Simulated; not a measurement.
# TaSnO3: one candidate structure, part 2 of 3

Aim: relax TaSnO3 from this start, structure reported for this formula (Pm-3m, No. 221), and see where it ends.

DFT r2SCAN, scalar-relativistic, plane waves, PAW.

## Step 3: Rough relaxation on the coarse mesh

input.yaml

```yaml
crystal:
  lattice:
    - [3.88, 0.0, 0.0]
    - [0.0, 3.88, 0.0]
    - [0.0, 0.0, 3.88]
  atoms:
    - { symbol: Ta, position: [0.5, 0.5, 0.5] }
    - { symbol: Sn, position: [0.0, 0.0, 0.0] }
    - { symbol: O, position: [0.0, 0.5, 0.5] }
    - { symbol: O, position: [0.5, 0.0, 0.5] }
    - { symbol: O, position: [0.5, 0.5, 0.0] }
basis:
  ecutwfc: 500
kpoints:
  mp_grid: { grid: [4, 4, 4] }
hamiltonian:
  xc: r2scan
scf:
  occupations: { method: gaussian, width: 0.1 }
  lower_state_search: "off"
output:
  forces: true
  stress: true
  eigenvalues: true
relax:
  adjacent_minimum: "off"
  f_tol: 0.04
  max_steps: 70
  cell: { stress_tol: 0.4 }
```

Started as:

```sh
dft run input.yaml --threads 1 --pin off --max-ram 2560MiB --backend cpu --events-out ev --progress --plain --runs-dir out
```

The program printed:

```text
Warning: RAYON_NUM_THREADS=1 ignored (pool sized by the plan → 1); use --threads N
Engine: dft, aarch64-unknown-linux-gnu
Pseudopotentials: kind: paw
Pseudopotential: Ta, paw, valence charge 13, recommended cutoff 500 eV (meta_gga), Ta.paw
Pseudopotential: Sn, paw, valence charge 14, recommended cutoff 500 eV (meta_gga), Sn.paw
Pseudopotential: O, paw, valence charge 6, recommended cutoff 500 eV (meta_gga), O.paw
Functional definition: r2SCAN
  parameter k0 = 0.174
  parameter k1 = 0.065
  parameter a1 = 4.9479
  exchange = r2scan_x(k0 = k0, k1 = k1, a1 = a1)
  correlation = r2scan_c
Crystal: 5 atoms, lattice volume = 58.411 Å³
Basis set: ecut = 500 eV, 1503 PW (Γ), exchange–correlation on 120×120×120 points (64 copies of the dense FFT grid, shifted against one another)
Bands: 28, of which v1, the nominal top of the filled ones, is band 23 counted from 1 (22 counted from 0)
Symmetry: 48 space group operations
Space group: Pm-3m (ITA 221), of the structure as read, at distance tolerance 3.9e-5 Å
k-points: 10 of 64
Non-local potential: Ta, projectors of the file, l = 0: 3, l = 1: 2, l = 2: 2, l = 3: 1
Non-local potential: Sn, projectors of the file, l = 0: 2, l = 1: 2, l = 2: 2, l = 3: 2
Non-local potential: O, projectors of the file, l = 0: 2, l = 1: 2, l = 2: 1
PAW form: soft (Blöchl's): semilocal exchange-correlation on the pseudo side does not see the compensation charge
PAW frozen core: Ta, regenerated for the run's functional (the file was generated under x = pbe(κ = 0.804, μ = 0.2195149727645171), c = pbe(β = 0.06672455060314922))
PAW frozen core: Sn, regenerated for the run's functional (the file was generated under x = pbe(κ = 0.804, μ = 0.2195149727645171), c = pbe(β = 0.06672455060314922))
PAW frozen core: O, regenerated for the run's functional (the file was generated under x = pbe(κ = 0.804, μ = 0.2195149727645171), c = pbe(β = 0.06672455060314922))
PAW one-centre angular grid: Ta, 590 points (default); XC on 160 Gauss nodes
PAW one-centre angular grid: Sn, 590 points (default); XC on 249 of its mesh's 2787 points in the sphere
PAW one-centre angular grid: O, 302 points (default); XC on 160 Gauss nodes
Initial density: superposition of atomic densities (neutral atoms: chi_scale 0, normalization atom), corrected by the library's trained network
Initial wavefunctions: pseudopotential atomic-orbital guess
Functional: x = r2scan, c = r2scan; τ floored in thin density (d = 2e-4 eV/Å³)
SCF iter   1: F=-17690.467434 eV  HF=-17690.373057 eV  |F-HF|=9.44e-2  |Δ(HF+E_count)|=         —  Δρ=9.43e-3  dr2=5.33e-2  dr2_τ=2.94e-1  ethr=1.77e-3  ⟨swp⟩=5.5  Hψ=1254  notcnv=0
preconditioner: auto → Resta (q_TF=auto, 2.612 Å⁻¹)  ε∞=4.3  [insulator: Δε(μ)=0.630 eV  Ē_g=16.304 eV  σ=0.100 eV  W_gap=0.67  n_scr=18 (ndim 8)  ℏωp=29.6 eV  f_vac=0.000  D(μ)=5.24/eV (n_scr^D=80)  ε∞_Penn≈4.3]
SCF iter   2: F=-17690.484826 eV  HF=-17690.491063 eV  |F-HF|=6.24e-3  |Δ(HF+E_count)|=   1.18e-1  Δρ=5.47e-3  dr2=1.44e-2  dr2_τ=2.39e-3  ethr=1.18e-4  ⟨swp⟩=2.0  Hψ=599  notcnv=0  defer=6
SCF iter   3: F=-17690.486086 eV  HF=-17690.490454 eV  |F-HF|=4.37e-3  |Δ(HF+E_count)|=   6.09e-4  Δρ=2.84e-3  dr2=6.34e-3  dr2_τ=7.02e-4  ethr=3.21e-5  ⟨swp⟩=2.1  Hψ=356  notcnv=0  defer=6
SCF iter   4: F=-17690.489709 eV  HF=-17690.489745 eV  |F-HF|=3.54e-5  |Δ(HF+E_count)|=   7.10e-4  Δρ=9.59e-4  dr2=2.53e-4  dr2_τ=7.99e-5  ethr=1.41e-5  ⟨swp⟩=2.0  Hψ=349  notcnv=0  defer=6
SCF iter   5: F=-17690.489770 eV  HF=-17690.489790 eV  |F-HF|=2.00e-5  |Δ(HF+E_count)|=   4.52e-5  Δρ=2.62e-4  dr2=4.54e-5  dr2_τ=2.38e-6  ethr=5.61e-7  ⟨swp⟩=2.0  Hψ=419  notcnv=0  defer=6
SCF iter   6: F=-17690.489775 eV  HF=-17690.489782 eV  |F-HF|=6.97e-6  |Δ(HF+E_count)|=   7.40e-6  Δρ=1.41e-4  dr2=1.01e-5  dr2_τ=9.37e-7  ethr=1.01e-7  ⟨swp⟩=2.0  Hψ=416  notcnv=0  defer=6
SCF iter   7: F=-17690.489780 eV  HF=-17690.489781 eV  |F-HF|=8.51e-7  |Δ(HF+E_count)|=   1.26e-6  Δρ=4.76e-5  dr2=1.20e-6  dr2_τ=3.85e-8  ethr=2.24e-8  ⟨swp⟩=2.2  Hψ=383  notcnv=0  defer=6
SCF iter   8: F=-17690.489781 eV  HF=-17690.489781 eV  |F-HF|=6.26e-8  |Δ(HF+E_count)|=   1.58e-7  Δρ=1.21e-5  dr2=8.48e-8  dr2_τ=2.13e-9  ethr=2.22e-10  ⟨swp⟩=5.9  Hψ=1157  notcnv=0
SCF 1 converged in 8 iterations: F = -17690.489781 eV  dr2 = 8.48e-8
relax step   1: F+E_penalty+E_count = -17690.48978092 eV  Δ(F+E_penalty+E_count) = +0.000e0 eV  max|allowed force component| = 1.793e-29 eV/Å  Δτ_max = 0.0000 Å  P = +32.640 GPa  Ω = 58.411 Å³  (8 SCF iters, dr2 threshold 1.00e-7 eV, accepted)
Crystal: 5 atoms, lattice volume = 67.456 Å³
Basis set: ecut = 500 eV, 1743 PW (Γ), exchange–correlation on 120×120×120 points (64 copies of the dense FFT grid, shifted against one another)
Initial density: handed on by an earlier stage of this run
Initial wavefunctions: those handed on with the density
iter 1 solved again at ethr=7.39e-4 eV; its pass at ethr=3.10e-3 eV (dr2=3.32e-1 eV) is discarded
SCF iter   1: F=-17690.981911 eV  HF=-17690.448156 eV  |F-HF|=5.34e-1  |Δ(HF+E_count)|=         —  Δρ=1.78e-2  dr2=3.32e-1  dr2_τ=8.58e-1  ethr=7.39e-4  ⟨swp⟩=1.0  Hψ=1924  notcnv=0
preconditioner: auto → Resta (q_TF=auto, 2.550 Å⁻¹)  ε∞=4.3  [insulator: Δε(μ)=0.176 eV  Ē_g=15.188 eV  σ=0.100 eV  W_gap=0.69  n_scr=18 (ndim 8)  ℏωp=27.5 eV  f_vac=0.000  D(μ)=2.13/eV (n_scr^D=18)  ε∞_Penn≈4.3]
SCF iter   2: F=-17691.121943 eV  HF=-17691.162196 eV  |F-HF|=4.03e-2  |Δ(HF+E_count)|=   7.14e-1  Δρ=1.08e-2  dr2=6.99e-2  dr2_τ=6.78e-3  ethr=7.37e-4  ⟨swp⟩=2.1  Hψ=511  notcnv=0
SCF iter   3: F=-17691.130287 eV  HF=-17691.159416 eV  |F-HF|=2.91e-2  |Δ(HF+E_count)|=   2.78e-3  Δρ=8.42e-3  dr2=3.53e-2  dr2_τ=7.98e-3  ethr=1.55e-4  ⟨swp⟩=2.0  Hψ=554  notcnv=0  defer=2
SCF iter   4: F=-17691.149613 eV  HF=-17691.152142 eV  |F-HF|=2.53e-3  |Δ(HF+E_count)|=   7.27e-3  Δρ=2.49e-3  dr2=4.95e-3  dr2_τ=1.34e-4  ethr=7.84e-5  ⟨swp⟩=2.0  Hψ=454  notcnv=0  defer=4
SCF iter   5: F=-17691.135191 eV  HF=-17691.156019 eV  |F-HF|=2.08e-2  |Δ(HF+E_count)|=   3.88e-3  Δρ=4.12e-3  dr2=2.48e-2  dr2_τ=1.21e-3  ethr=1.10e-5  ⟨swp⟩=3.0  Hψ=612  notcnv=0  defer=4  recentre
SCF iter   6: F=-17691.151620 eV  HF=-17691.151845 eV  |F-HF|=2.25e-4  |Δ(HF+E_count)|=   4.17e-3  Δρ=7.14e-4  dr2=4.50e-4  dr2_τ=8.26e-6  ethr=1.10e-5  ⟨swp⟩=2.0  Hψ=465  notcnv=0  defer=4
SCF iter   7: F=-17691.151819 eV  HF=-17691.151819 eV  |F-HF|=1.52e-7  |Δ(HF+E_count)|=   2.62e-5  Δρ=8.38e-5  dr2=4.95e-6  dr2_τ=2.71e-7  ethr=1.00e-6  ⟨swp⟩=2.1  Hψ=388  notcnv=0  defer=4
SCF iter   8: F=-17691.151820 eV  HF=-17691.151820 eV  |F-HF|=3.08e-8  |Δ(HF+E_count)|=   7.22e-7  Δρ=1.49e-5  dr2=1.33e-7  dr2_τ=9.97e-9  ethr=1.11e-9  ⟨swp⟩=5.0  Hψ=1311  notcnv=0
SCF 2 converged in 8 iterations: F = -17691.151820 eV  dr2 = 1.33e-7
relax step   2: F+E_penalty+E_count = -17691.15181956 eV  Δ(F+E_penalty+E_count) = -6.620e-1 eV  max|allowed force component| = 3.166e-29 eV/Å  Δτ_max = 0.0000 Å  P = -4.530 GPa  Ω = 67.456 Å³  energy of the carried Pulay correction = -4.328e-3 eV  (8 SCF iters, dr2 threshold 5.00e-7 eV, accepted)
Crystal: 5 atoms, lattice volume = 66.207 Å³
iter 1 solved again at ethr=1.65e-5 eV; its pass at ethr=3.10e-3 eV (dr2=7.41e-3 eV) is discarded
SCF iter   1: F=-17691.168339 eV  HF=-17691.161373 eV  |F-HF|=6.97e-3  |Δ(HF+E_count)|=         —  Δρ=2.41e-3  dr2=7.59e-3  dr2_τ=1.30e-2  ethr=1.65e-5  ⟨swp⟩=1.1  Hψ=1681  notcnv=0
preconditioner: auto → Resta (q_TF=auto, 2.558 Å⁻¹)  ε∞=4.3  [insulator: Δε(μ)=0.508 eV  Ē_g=15.394 eV  σ=0.100 eV  W_gap=0.73  n_scr=18 (ndim 8)  ℏωp=27.8 eV  f_vac=0.000  D(μ)=5.55/eV (n_scr^D=80)  ε∞_Penn≈4.3]
SCF iter   2: F=-17691.171740 eV  HF=-17691.173978 eV  |F-HF|=2.24e-3  |Δ(HF+E_count)|=   1.26e-2  Δρ=1.91e-3  dr2=3.06e-3  dr2_τ=5.95e-4  ethr=1.65e-5  ⟨swp⟩=2.0  Hψ=445  notcnv=0
SCF iter   3: F=-17691.173550 eV  HF=-17691.173653 eV  |F-HF|=1.03e-4  |Δ(HF+E_count)|=   3.25e-4  Δρ=6.65e-4  dr2=2.73e-4  dr2_τ=4.01e-5  ethr=6.79e-6  ⟨swp⟩=2.0  Hψ=361  notcnv=0
SCF iter   4: F=-17691.173630 eV  HF=-17691.173639 eV  |F-HF|=9.13e-6  |Δ(HF+E_count)|=   1.41e-5  Δρ=2.77e-4  dr2=3.79e-5  dr2_τ=1.71e-6  ethr=6.07e-7  ⟨swp⟩=2.8  Hψ=420  notcnv=0
SCF iter   5: F=-17691.173615 eV  HF=-17691.173647 eV  |F-HF|=3.18e-5  |Δ(HF+E_count)|=   8.14e-6  Δρ=2.52e-4  dr2=4.08e-5  dr2_τ=3.84e-6  ethr=8.43e-8  ⟨swp⟩=2.1  Hψ=434  notcnv=0
SCF iter   6: F=-17691.173638 eV  HF=-17691.173638 eV  |F-HF|=4.80e-7  |Δ(HF+E_count)|=   8.78e-6  Δρ=4.11e-5  dr2=9.05e-7  dr2_τ=2.88e-8  ethr=8.43e-8  ⟨swp⟩=2.0  Hψ=390  notcnv=0
SCF iter   7: F=-17691.173638 eV  HF=-17691.173638 eV  |F-HF|=2.50e-8  |Δ(HF+E_count)|=   3.25e-8  Δρ=6.50e-6  dr2=4.03e-8  dr2_τ=1.42e-9  ethr=1.11e-9  ⟨swp⟩=6.2  Hψ=1141  notcnv=0
SCF 3 converged in 7 iterations: F = -17691.173638 eV  dr2 = 4.03e-8
relax step   3: F+E_penalty+E_count = -17691.17363812 eV  Δ(F+E_penalty+E_count) = -2.182e-2 eV  max|allowed force component| = 3.997e-30 eV/Å  Δτ_max = 0.0000 Å  P = -0.864 GPa  Ω = 66.207 Å³  energy of the carried Pulay correction = -3.767e-3 eV  (7 SCF iters, dr2 threshold 5.00e-7 eV, accepted)
Crystal: 5 atoms, lattice volume = 65.920 Å³
iter 1 solved again at ethr=1.01e-6 eV; its pass at ethr=3.10e-3 eV (dr2=4.56e-4 eV) is discarded
SCF iter   1: F=-17691.174211 eV  HF=-17691.173847 eV  |F-HF|=3.65e-4  |Δ(HF+E_count)|=         —  Δρ=5.79e-4  dr2=4.42e-4  dr2_τ=7.24e-4  ethr=1.01e-6  ⟨swp⟩=2.0  Hψ=1581  notcnv=0
preconditioner: auto → Resta (q_TF=auto, 2.560 Å⁻¹)  ε∞=4.3  [insulator: Δε(μ)=0.509 eV  Ē_g=15.424 eV  σ=0.100 eV  W_gap=0.68  n_scr=18 (ndim 8)  ℏωp=27.8 eV  f_vac=0.000  D(μ)=5.43/eV (n_scr^D=80)  ε∞_Penn≈4.3]
SCF iter   2: F=-17691.174412 eV  HF=-17691.174535 eV  |F-HF|=1.23e-4  |Δ(HF+E_count)|=   6.88e-4  Δρ=4.49e-4  dr2=1.69e-4  dr2_τ=3.37e-5  ethr=9.82e-7  ⟨swp⟩=2.2  Hψ=417  notcnv=0
SCF iter   3: F=-17691.174511 eV  HF=-17691.174517 eV  |F-HF|=6.22e-6  |Δ(HF+E_count)|=   1.76e-5  Δρ=1.57e-4  dr2=1.57e-5  dr2_τ=2.33e-6  ethr=3.75e-7  ⟨swp⟩=2.0  Hψ=321  notcnv=0
SCF iter   4: F=-17691.174516 eV  HF=-17691.174517 eV  |F-HF|=4.51e-7  |Δ(HF+E_count)|=   4.96e-7  Δρ=6.55e-5  dr2=2.15e-6  dr2_τ=9.25e-8  ethr=3.50e-8  ⟨swp⟩=2.7  Hψ=438  notcnv=0
SCF iter   5: F=-17691.174516 eV  HF=-17691.174517 eV  |F-HF|=1.64e-6  |Δ(HF+E_count)|=   4.48e-7  Δρ=5.74e-5  dr2=2.13e-6  dr2_τ=1.94e-7  ethr=1.11e-9  ⟨swp⟩=6.0  Hψ=1197  notcnv=0
SCF iter   6: F=-17691.174517 eV  HF=-17691.174517 eV  |F-HF|=2.17e-8  |Δ(HF+E_count)|=   4.58e-7  Δρ=9.15e-6  dr2=4.39e-8  dr2_τ=1.24e-9  ethr=1.11e-9  ⟨swp⟩=3.1  Hψ=1029  notcnv=0
SCF 4 converged in 6 iterations: F = -17691.174517 eV  dr2 = 4.39e-8
relax step   4: F+E_penalty+E_count = -17691.17451678 eV  Δ(F+E_penalty+E_count) = -8.787e-4 eV  max|allowed force component| = 2.661e-29 eV/Å  Δτ_max = 0.0000 Å  P = +0.034 GPa  Ω = 65.920 Å³  energy of the carried Pulay correction = -3.637e-3 eV  (6 SCF iters, dr2 threshold 5.00e-7 eV, accepted)
Initial wavefunctions: pseudopotential atomic-orbital guess (no wavefunctions were taken with the density)
iter 1 solved again at ethr=1.99e-8 eV; its pass at ethr=3.10e-3 eV (dr2=8.95e-6 eV) is discarded
SCF iter   1: F=-17691.177631 eV  HF=-17691.177037 eV  |F-HF|=5.93e-4  |Δ(HF+E_count)|=         —  Δρ=4.69e-4  dr2=6.67e-6  dr2_τ=2.63e-5  ethr=1.99e-8  ⟨swp⟩=4.0  Hψ=2179  notcnv=0
preconditioner: auto → Resta (q_TF=auto, 2.560 Å⁻¹)  ε∞=4.3  [insulator: Δε(μ)=0.507 eV  Ē_g=15.424 eV  σ=0.100 eV  W_gap=0.66  n_scr=18 (ndim 8)  ℏωp=27.8 eV  f_vac=0.000  D(μ)=5.37/eV (n_scr^D=80)  ε∞_Penn≈4.3]
SCF iter   2: F=-17691.177629 eV  HF=-17691.177477 eV  |F-HF|=1.52e-4  |Δ(HF+E_count)|=   4.40e-4  Δρ=2.39e-4  dr2=2.06e-6  dr2_τ=1.98e-5  ethr=1.48e-8  ⟨swp⟩=2.1  Hψ=438  notcnv=0
SCF iter   3: F=-17691.177629 eV  HF=-17691.177626 eV  |F-HF|=3.10e-6  |Δ(HF+E_count)|=   1.49e-4  Δρ=6.03e-5  dr2=1.91e-6  dr2_τ=9.67e-7  ethr=4.58e-9  ⟨swp⟩=2.0  Hψ=500  notcnv=0
SCF iter   4: F=-17691.177630 eV  HF=-17691.177630 eV  |F-HF|=1.79e-9  |Δ(HF+E_count)|=   4.48e-6  Δρ=5.64e-6  dr2=1.86e-8  dr2_τ=3.32e-9  ethr=4.24e-9  ⟨swp⟩=2.0  Hψ=322  notcnv=0
SCF iter   5: F=-17691.177630 eV  HF=-17691.177630 eV  |F-HF|=3.99e-9  |Δ(HF+E_count)|=   7.94e-9  Δρ=1.85e-6  dr2=8.61e-10  dr2_τ=8.06e-10  ethr=7.11e-12  ⟨swp⟩=5.4  Hψ=1114  notcnv=0
SCF 5 converged in 5 iterations: F = -17691.177630 eV  dr2 = 8.61e-10
relax step   5: F+E_penalty+E_count = -17691.17763006 eV  Δ(F+E_penalty+E_count) = -3.113e-3 eV  max|allowed force component| = 2.745e-29 eV/Å  Δτ_max = 0.0000 Å  P = +0.036 GPa  Ω = 65.920 Å³  stress off target by 3.56e-2 GPa  SCF on the basis re-selected at this cell (its energy is not comparable with the rows above)  (5 SCF iters)
basis re-selected at this cell: Δ(F+E_penalty+E_count) = -3.113e-3 eV, ΔP = +0.002 GPa vs the last step (what re-selecting the basis moved, of the pressure what is left beyond the Pulay correction that the steps carried, after the strain that the cell walked since its last selection, with what the two solves' SCF thresholds leave and, on support functions, any second-order correction that the steps lacked; it is no measure of the basis error at this ecutwfc). This SCF's stress stands 3.56e-2 GPa from its target on what of the cell is left free (relax.cell.stress_tol is 4.00e-1 GPa) and its largest allowed force component is 2.75e-29 eV/Å (relax.f_tol is 4.00e-2 eV/Å): within both
SCF converged after 5 iterations
Free energy (F): -17691.177630 eV
Harris-Foulkes:  -17691.177630 eV  (|F-HF|=3.99e-9)
Internal energy: -17691.150798 eV  (E = F + TS)
E sigma→0 (E₀):  -17691.164214 eV
Entropy (-TS):   -0.026832 eV (-5.366 meV/atom)
Fermi energy:    14.170826 eV
--- Per-component energies (eV) ---
  E_band       = -254.069951
  E_kinetic    = 1078.735658
  E_local      = -2327.364062  (includes V_loc(G=0)·N_el)
  E_nonlocal   = 122.019407
  E_hartree    = 1031.326050
  E_xc         = -801.227870
  E_vxc        = -644.371018  (∫ρ·V_xc dr)
  E_paw        = -13054.776268  (= ΣΔE_a)
  E_vpaw       = -583.329892  (= ΣTr[D̂ρ^β])
  E_aug_tail   = 0.003177  (compensation charges beyond the density's cutoff)
  E_vtau       = 37.585869  (kinetic-family band-sum trace: ∫τ·v_τ [+ j·A + Jᵃ·Aᵃ] dr)
  E_ewald      = -3739.750107
  E_core_change = -0.116783  (= ΣΔE_core)
  E_smearing   = -0.026832  (= −TS)
  E_closure    = 0.000000  (closes the sum)
  Σ components = -17691.177630   (vs F -17691.177630, Δ=0.00e0)
--- Forces (eV/Å), atoms counted from 1 ---
  atom   1  Ta     0.00000000    -0.00000000     0.00000000
  atom   2  Sn    -0.00000000     0.00000000    -0.00000000
  atom   3  O     -0.00000000    -0.00000000    -0.00000000
  atom   4  O     -0.00000000     0.00000000     0.00000000
  atom   5  O     -0.00000000     0.00000000    -0.00000000
  max |Σ_I F_I| component: 1.63e-29 eV/Å
--- Stress (GPa, compression-positive) ---
        0.035637      -0.000000      -0.000000
       -0.000000       0.035637       0.000000
       -0.000000       0.000000       0.035637
  P = ⅓ Tr σ = 0.0356 GPa (0.356 kbar)
--- Band table (eV; the first three rows and the last of 10) ---
  k-point 0: bands = ["-58.5087", "-24.3790", "-24.3790", "-24.3790", "-10.1689", "-10.1689", "-10.1220", "-10.1220", "-10.1220", "-8.7596", "-7.8524", "-7.8524", "6.0548", "6.6905", "6.6905", "6.6905", "8.6364", "8.6364", "8.6364", "8.9707", "8.9707", "8.9707", "13.0026", "13.0026", "13.0026", "17.3682", "17.3682", "17.3682"]
  k-point 1: bands = ["-58.5085", "-24.4273", "-24.3773", "-24.3773", "-10.1563", "-10.1502", "-10.1264", "-10.1264", "-10.1215", "-8.5515", "-7.8621", "-7.5669", "4.8702", "6.2323", "6.7753", "6.7753", "8.0412", "8.0412", "8.4704", "8.9343", "8.9343", "9.2023", "13.0413", "14.2700", "14.2700", "15.1201", "17.0105", "17.0105"]
  k-point 2: bands = ["-58.5082", "-24.4749", "-24.3756", "-24.3756", "-10.1435", "-10.1320", "-10.1308", "-10.1308", "-10.1211", "-8.4175", "-7.8720", "-7.1473", "4.4117", "4.6588", "6.8732", "6.8732", "7.5435", "7.5435", "8.3141", "8.9799", "8.9799", "10.6954", "13.0808", "13.1476", "15.3054", "15.3054", "16.8820", "16.8820"]
  k-point 9: bands = ["-58.5074", "-24.4672", "-24.4672", "-24.4672", "-10.1682", "-10.1682", "-10.1682", "-10.1067", "-10.1067", "-7.0152", "-7.0152", "-7.0152", "4.5252", "4.7651", "4.7651", "4.7651", "4.8125", "4.8125", "6.5887", "9.6937", "9.6937", "9.6937", "16.2226", "16.2226", "16.2226", "17.2462", "17.2462", "17.2462"]
--- Relaxed structure (4 steps of the walk, 4 accepted, 1 SCFs on fresh bases) ---
  F+E_penalty+E_count = -17691.17763006 eV   max|allowed force component| = 2.745e-29 eV/Å   (the final SCF, on the basis selected at the relaxed cell)
  cell:  # Å, volume = 65.9196 Å³
    - [4.039598055504313, -1.893831111980782e-33, 0.0]
    - [-2.1506217712324133e-33, 4.039598055504313, 2.5679065925163143e-34]
    - [-5.1358131850326295e-34, 2.5679065925163143e-34, 4.039598055504313]
  atoms:
    - { symbol: Ta, position: [0.49999999999999994, 0.49999999999999994, 0.49999999999999994] }
    - { symbol: Sn, position: [1.2037062152423393e-34, 5.9978488388634576e-36, 9.927473940137851e-36] }
    - { symbol: O, position: [-9.927473940108165e-36, 0.49999999999999994, 0.49999999999999994] }
    - { symbol: O, position: [0.49999999999999994, -2.2750461113120036e-36, 0.49999999999999994] }
    - { symbol: O, position: [0.49999999999999994, 0.49999999999999994, -3.5159803538003775e-36] }
```

Wall time 15 s (1 thread of Arm Neoverse V2, shared host); peak memory 0.45 GiB.

Relaxation path:

| step | energy from step 1 (eV/cell) | largest force component (eV/Å) | pressure (GPa) | volume (Å³) |
| --- | --- | --- | --- | --- |
| 1 | 0.0000 | 0.0000 | 32.64 | 58.41 |
| 2 | -0.6620 | 0.0000 | -4.53 | 67.46 |
| 3 | -0.6839 | 0.0000 | -0.86 | 66.21 |
| 4 | -0.6847 | 0.0000 | 0.03 | 65.92 |
| 5 | -0.6878 | 0.0000 | 0.04 | 65.92 |

Step 1 is the start. Step 5 repeats the geometry before it on a plane-wave basis chosen anew for that cell, so its energy need not be comparable with the rows above.

|  | before | after | change |
| --- | --- | --- | --- |
| a (Å) | 3.880 | 4.040 | +4.1 % |
| b (Å) | 3.880 | 4.040 | +4.1 % |
| c (Å) | 3.880 | 4.040 | +4.1 % |
| volume (Å³/atom) | 11.68 | 13.18 | +12.9 % |
| shortest distance (Å) | 1.940 | 2.020 | +4.1 % |
| space group (0.01 Å) | Pm-3m | Pm-3m | same |

Forces and stress were held to the start's 48 operations: a distortion of lower symmetry was not tested.

(Continued in part 3 of 3.)
